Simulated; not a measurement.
# NaCl: a listed cell, distorted in several ways, part 2 of 2

How do energy, forces, pressure and gap of NaCl change under moves of single atoms, random distortions, further strains and shifts, swapped elements, distortions that keep the symmetry? Each case is one self-consistent run.

DFT PBEsol, scalar-relativistic, plane waves, PAW. Earlier steps stand in the parts before.

**6. One element swapped, cell strained: Na → K, first probe**

The COD cell was measured well above room temperature, so it is larger than a cold one.

What differs from the listed cell: K takes all sites of Na, and lengths are scaled by 1.083 as a first guess of the size; strain xx, yy, zz, yz, xz, xy = +2.5, +2.5, +2.5, +0.0, +0.0, +0.0 %.

Contents of input.yaml:

```yaml
crystal:
  lattice:
    - [0.0, 3.1432236498, 3.1432236498]
    - [3.1432236498, 0.0, 3.1432236498]
    - [3.1432236498, 3.1432236498, 0.0]
  atoms:
    - { symbol: K, position: [0.0, 0.0, 0.0] }
    - { symbol: Cl, position: [0.5, 0.5, 0.5] }
basis:
  ecutwfc: 420
kpoints:
  mp_grid: { grid: [6, 6, 6] }
hamiltonian:
  xc: pbesol
scf:
  occupations: { method: gaussian, width: 0.1 }
output:
  forces: true
  stress: true
  eigenvalues: true
```

Output, cut to the lines that bear on the results:

```text
Warning: RAYON_NUM_THREADS=1 ignored (pool sized by the plan → 1); use --threads N
[...]
Pseudopotentials: kind: paw
Pseudopotential: K, paw, valence charge 9, recommended cutoff 420 eV (normal), K.paw
Pseudopotential: Cl, paw, valence charge 7, recommended cutoff 420 eV (normal), Cl.paw
Functional definition: PBEsol
[...]
Crystal: 2 atoms, lattice volume = 62.109 Å³
Basis set: ecut = 420 eV, 1243 PW (Γ), exchange–correlation on 60×60×60 points (8 copies of the dense FFT grid, shifted against one another)
Bands: 12, of which v1, the nominal top of the filled ones, is band 8 counted from 1 (7 counted from 0)
Symmetry: 48 space group operations
Space group: Fm-3m (ITA 225), of the structure as read, at distance tolerance 4.0e-5 Å
k-points: 16 of 216
[...]
SCF iter   1: F=—  HF=-2580.742843 eV  |F-HF|=—  |Δ(HF+E_count)|=         —  Δρ=3.11e-3  dr2=8.07e-3  ethr=1.77e-3  ⟨swp⟩=5.7  Hψ=1188  notcnv=0
[...]
SCF iter   6: F=-2580.739732 eV  HF=-2580.739732 eV  |F-HF|=2.75e-10  |Δ(HF+E_count)|=   1.71e-8  Δρ=8.71e-7  dr2=4.38e-10  ethr=5.42e-11  ⟨swp⟩=2.0  Hψ=655  notcnv=0
[...]
SCF converged after 6 iterations
Free energy (F): -2580.739732 eV
[...]
E sigma→0 (E₀):  -2580.739732 eV
Fermi energy:    3.326380 eV
[...]
--- Forces (eV/Å), atoms counted from 1 ---
  atom   1  K     -0.00000000     0.00000000     0.00000000
  atom   2  Cl     0.00000000    -0.00000000    -0.00000000
[...]
--- Stress (GPa, compression-positive) ---
       -0.358414       0.000000      -0.000000
        0.000000      -0.358414       0.000000
       -0.000000      -0.000000      -0.358414
  P = ⅓ Tr σ = -0.3584 GPa (-3.584 kbar)
--- Band table (eV; the first three rows and the last of 16) ---
  k-point 0: bands = ["-26.2260", "-11.2873", "-9.7550", "-9.7550", "-9.7550", "0.8072", "0.8072", "0.8072", "5.8434", "9.0856", "9.0856", "9.0856"]
[...]
```

Wall time 1.1 s (1 thread of an Arm CPU, shared host); peak memory 0.28 GiB.

**7. Substitution of an element, cell strained: Na → K**

input.yaml: that of step 6 with these lines changed.

```diff
@@ -15,3 +15,3 @@
 scf:
-  occupations: { method: gaussian, width: 0.1 }
+  occupations: { method: gaussian, width: 0.02 }
 output:
```

Output, cut to the lines that bear on the results:

```text
Warning: RAYON_NUM_THREADS=1 ignored (pool sized by the plan → 1); use --threads N
[...]
Pseudopotentials: kind: paw
Pseudopotential: K, paw, valence charge 9, recommended cutoff 420 eV (normal), K.paw
Pseudopotential: Cl, paw, valence charge 7, recommended cutoff 420 eV (normal), Cl.paw
Functional definition: PBEsol
[...]
Crystal: 2 atoms, lattice volume = 62.109 Å³
Basis set: ecut = 420 eV, 1243 PW (Γ), exchange–correlation on 60×60×60 points (8 copies of the dense FFT grid, shifted against one another)
Bands: 12, of which v1, the nominal top of the filled ones, is band 8 counted from 1 (7 counted from 0)
Symmetry: 48 space group operations
Space group: Fm-3m (ITA 225), of the structure as read, at distance tolerance 4.0e-5 Å
k-points: 16 of 216
[...]
SCF iter   1: F=—  HF=-2580.742892 eV  |F-HF|=—  |Δ(HF+E_count)|=         —  Δρ=3.07e-3  dr2=7.86e-3  ethr=1.77e-3  ⟨swp⟩=6.2  Hψ=1234  notcnv=0
[...]
SCF iter   6: F=-2580.739732 eV  HF=-2580.739732 eV  |F-HF|=5.69e-10  |Δ(HF+E_count)|=   1.67e-8  Δρ=1.14e-6  dr2=8.18e-10  ethr=6.35e-11  ⟨swp⟩=2.0  Hψ=678  notcnv=0
[...]
SCF converged after 6 iterations
Free energy (F): -2580.739732 eV
[...]
E sigma→0 (E₀):  -2580.739732 eV
Fermi energy:    3.325329 eV
[...]
--- Forces (eV/Å), atoms counted from 1 ---
  atom   1  K     -0.00000000     0.00000000    -0.00000000
  atom   2  Cl     0.00000000    -0.00000000    -0.00000000
[...]
--- Stress (GPa, compression-positive) ---
       -0.358418       0.000000       0.000000
        0.000000      -0.358418       0.000000
        0.000000      -0.000000      -0.358418
  P = ⅓ Tr σ = -0.3584 GPa (-3.584 kbar)
--- Band table (eV; the first three rows and the last of 16) ---
  k-point 0: bands = ["-26.2260", "-11.2873", "-9.7550", "-9.7550", "-9.7550", "0.8072", "0.8072", "0.8072", "5.8434", "9.0856", "9.0856", "9.0856"]
[...]
```

It took 1.1 s on 1 thread of an Arm CPU, shared host; peak memory 0.28 GiB.

**8. Random moves and strain, cell strained**

The change: strain xx, yy, zz, yz, xz, xy = +1.0, -0.1, -0.9, -0.8, +0.9, -0.6 %; atoms moved by 0.03 Å root mean square, at most 0.03 Å.

Contents of input.yaml:

```yaml
crystal:
  lattice:
    - [0.00656966, 2.80581117, 2.78293063]
    - [2.8834860725, -0.0400692625, 2.8295695525]
    - [2.8407266475, 2.8096906675, 0.0026901625]
  atoms:
    - { symbol: Na, position: [0.0052352785, 0.0024560784, 0.001114152] }
    - { symbol: Cl, position: [0.4947647215, 0.4975439216, 0.498885848] }
basis:
  ecutwfc: 420
kpoints:
  mp_grid: { grid: [8, 8, 8] }
hamiltonian:
  xc: pbesol
scf:
  occupations: { method: gaussian, width: 0.02 }
output:
  forces: true
  stress: true
  eigenvalues: true
```

Output, cut to the lines that bear on the results:

```text
Warning: RAYON_NUM_THREADS=1 ignored (pool sized by the plan → 1); use --threads N
[...]
Pseudopotentials: kind: paw
Pseudopotential: Na, paw, valence charge 9, recommended cutoff 420 eV (normal), Na.paw
Pseudopotential: Cl, paw, valence charge 7, recommended cutoff 420 eV (normal), Cl.paw
Functional definition: PBEsol
[...]
Crystal: 2 atoms, lattice volume = 45.342 Å³
Basis set: ecut = 420 eV, 899 PW (Γ), exchange–correlation on 54×60×54 points (8 copies of the dense FFT grid, shifted against one another)
Bands: 12, of which v1, the nominal top of the filled ones, is band 8 counted from 1 (7 counted from 0)
Symmetry: 1 space group operations
Space group: P1 (ITA 1), of the structure as read, at distance tolerance 3.6e-5 Å
k-points: 260 of 512 (time reversal used)
[...]
SCF iter   1: F=—  HF=-2540.281729 eV  |F-HF|=—  |Δ(HF+E_count)|=         —  Δρ=2.79e-3  dr2=3.81e-3  ethr=1.77e-3  ⟨swp⟩=6.0  Hψ=18242  notcnv=0
[...]
SCF iter   7: F=-2540.278894 eV  HF=-2540.278894 eV  |F-HF|=1.55e-9  |Δ(HF+E_count)|=   7.32e-8  Δρ=2.24e-6  dr2=4.08e-9  ethr=6.25e-10  ⟨swp⟩=4.0  Hψ=9350  notcnv=0
[...]
SCF converged after 7 iterations
Free energy (F): -2540.278894 eV
[...]
E sigma→0 (E₀):  -2540.278894 eV
Fermi energy:    3.429948 eV
[...]
--- Forces (eV/Å), atoms counted from 1 ---
  atom   1  Na    -0.02042859    -0.04258831    -0.06114190
  atom   2  Cl     0.02043253     0.04259634     0.06115319
[...]
--- Stress (GPa, compression-positive) ---
       -1.077931       0.150306      -0.217251
        0.150306      -0.676775       0.183422
       -0.217251       0.183422      -0.336247
  P = ⅓ Tr σ = -0.6970 GPa (-6.970 kbar)
--- Band table (eV; the first three rows and the last of 260) ---
  k-point 0: bands = ["-47.6344", "-19.7133", "-19.7124", "-19.7094", "-11.6504", "0.9073", "0.9919", "0.9995", "5.8604", "11.6468", "11.9139", "12.0212"]
[...]
```

It took 14 s on 1 thread of an Arm CPU, shared host; peak memory 0.43 GiB.

Sizes of the forces (eV/Å): Na1 0.08, Cl2 0.08.

**9. A change within the space group**

The change: strain xx, yy, zz, yz, xz, xy = -0.8, -0.8, -0.8, +0.0, +0.0, +0.0 %.

Contents of input.yaml:

```yaml
crystal:
  lattice:
    - [0.0, 2.808359745, 2.808359745]
    - [2.808359745, 0.0, 2.808359745]
    - [2.808359745, 2.808359745, 0.0]
  atoms:
    - { symbol: Na, position: [0.0, 0.0, 0.0] }
    - { symbol: Cl, position: [0.5, 0.5, 0.5] }
basis:
  ecutwfc: 420
kpoints:
  mp_grid: { grid: [8, 8, 8] }
hamiltonian:
  xc: pbesol
scf:
  occupations: { method: gaussian, width: 0.02 }
output:
  forces: true
  stress: true
  eigenvalues: true
```

Output, cut to the lines that bear on the results:

```text
Warning: RAYON_NUM_THREADS=1 ignored (pool sized by the plan → 1); use --threads N
[...]
Pseudopotentials: kind: paw
Pseudopotential: Na, paw, valence charge 9, recommended cutoff 420 eV (normal), Na.paw
Pseudopotential: Cl, paw, valence charge 7, recommended cutoff 420 eV (normal), Cl.paw
Functional definition: PBEsol
[...]
Crystal: 2 atoms, lattice volume = 44.298 Å³
Basis set: ecut = 420 eV, 893 PW (Γ), exchange–correlation on 54×54×54 points (8 copies of the dense FFT grid, shifted against one another)
Bands: 12, of which v1, the nominal top of the filled ones, is band 8 counted from 1 (7 counted from 0)
Symmetry: 48 space group operations
Space group: Fm-3m (ITA 225), of the structure as read, at distance tolerance 3.5e-5 Å
k-points: 29 of 512
[...]
SCF iter   1: F=—  HF=-2540.289306 eV  |F-HF|=—  |Δ(HF+E_count)|=         —  Δρ=2.87e-3  dr2=3.89e-3  ethr=1.77e-3  ⟨swp⟩=6.0  Hψ=2043  notcnv=0
[...]
SCF iter   6: F=-2540.286445 eV  HF=-2540.286445 eV  |F-HF|=2.84e-8  |Δ(HF+E_count)|=   2.45e-7  Δρ=8.94e-6  dr2=6.32e-8  ethr=6.25e-10  ⟨swp⟩=3.0  Hψ=1187  notcnv=0
[...]
SCF converged after 6 iterations
Free energy (F): -2540.286445 eV
[...]
E sigma→0 (E₀):  -2540.286445 eV
Fermi energy:    3.633279 eV
[...]
--- Forces (eV/Å), atoms counted from 1 ---
  atom   1  Na    -0.00000000    -0.00000000     0.00000000
  atom   2  Cl     0.00000000    -0.00000000     0.00000000
[...]
--- Stress (GPa, compression-positive) ---
       -0.198783       0.000000      -0.000000
       -0.000000      -0.198783      -0.000000
       -0.000000       0.000000      -0.198783
  P = ⅓ Tr σ = -0.1988 GPa (-1.988 kbar)
--- Band table (eV; the first three rows and the last of 29) ---
  k-point 0: bands = ["-47.4138", "-19.4920", "-19.4920", "-19.4920", "-11.5268", "1.1427", "1.1427", "1.1427", "6.1238", "12.0505", "12.0505", "12.0505"]
[...]
```

It took 1.2 s on 1 thread of an Arm CPU, shared host; peak memory 0.27 GiB.

**10. Results**

This closing draws on all 2 parts.

```
step                                               case  energy (meV/atom)  pressure (GPa)  largest force (eV/Å)  gap on the mesh (eV)
   2                    a change within the space group               +0.0            -2.8                  0.00                  4.49
   3                    a change within the space group              -37.6            -0.3                  0.00                  4.97
   4                                     one atom moved              -33.5            -0.7                  0.11                  4.89
   5                     a distortion of lower symmetry              -23.2            -0.3                  0.00                  4.64
   7  substitution of an element, cell strained: Na → K                n/a            -0.4                  0.00                  5.04
   8             random moves and strain, cell strained              -33.9            -0.7                  0.08                  4.86
   9                    a change within the space group              -37.7            -0.2                  0.00                  4.98
```

Energies are counted from step 2, with the smearing taken to zero. Other atoms or functionals have another zero of energy (n/a). 

In words: Among the distorted cells of the listed formula and level the largest force, 0.11 eV/Å, comes in step 4, shared by 2 atoms. Among the distorted cells of the listed formula and level the gap runs from 4.49 eV to 4.98 eV.

The gaps are Kohn-Sham values of a semilocal functional, not quasiparticle or optical gaps. Such gaps usually fall short of the measured ones.
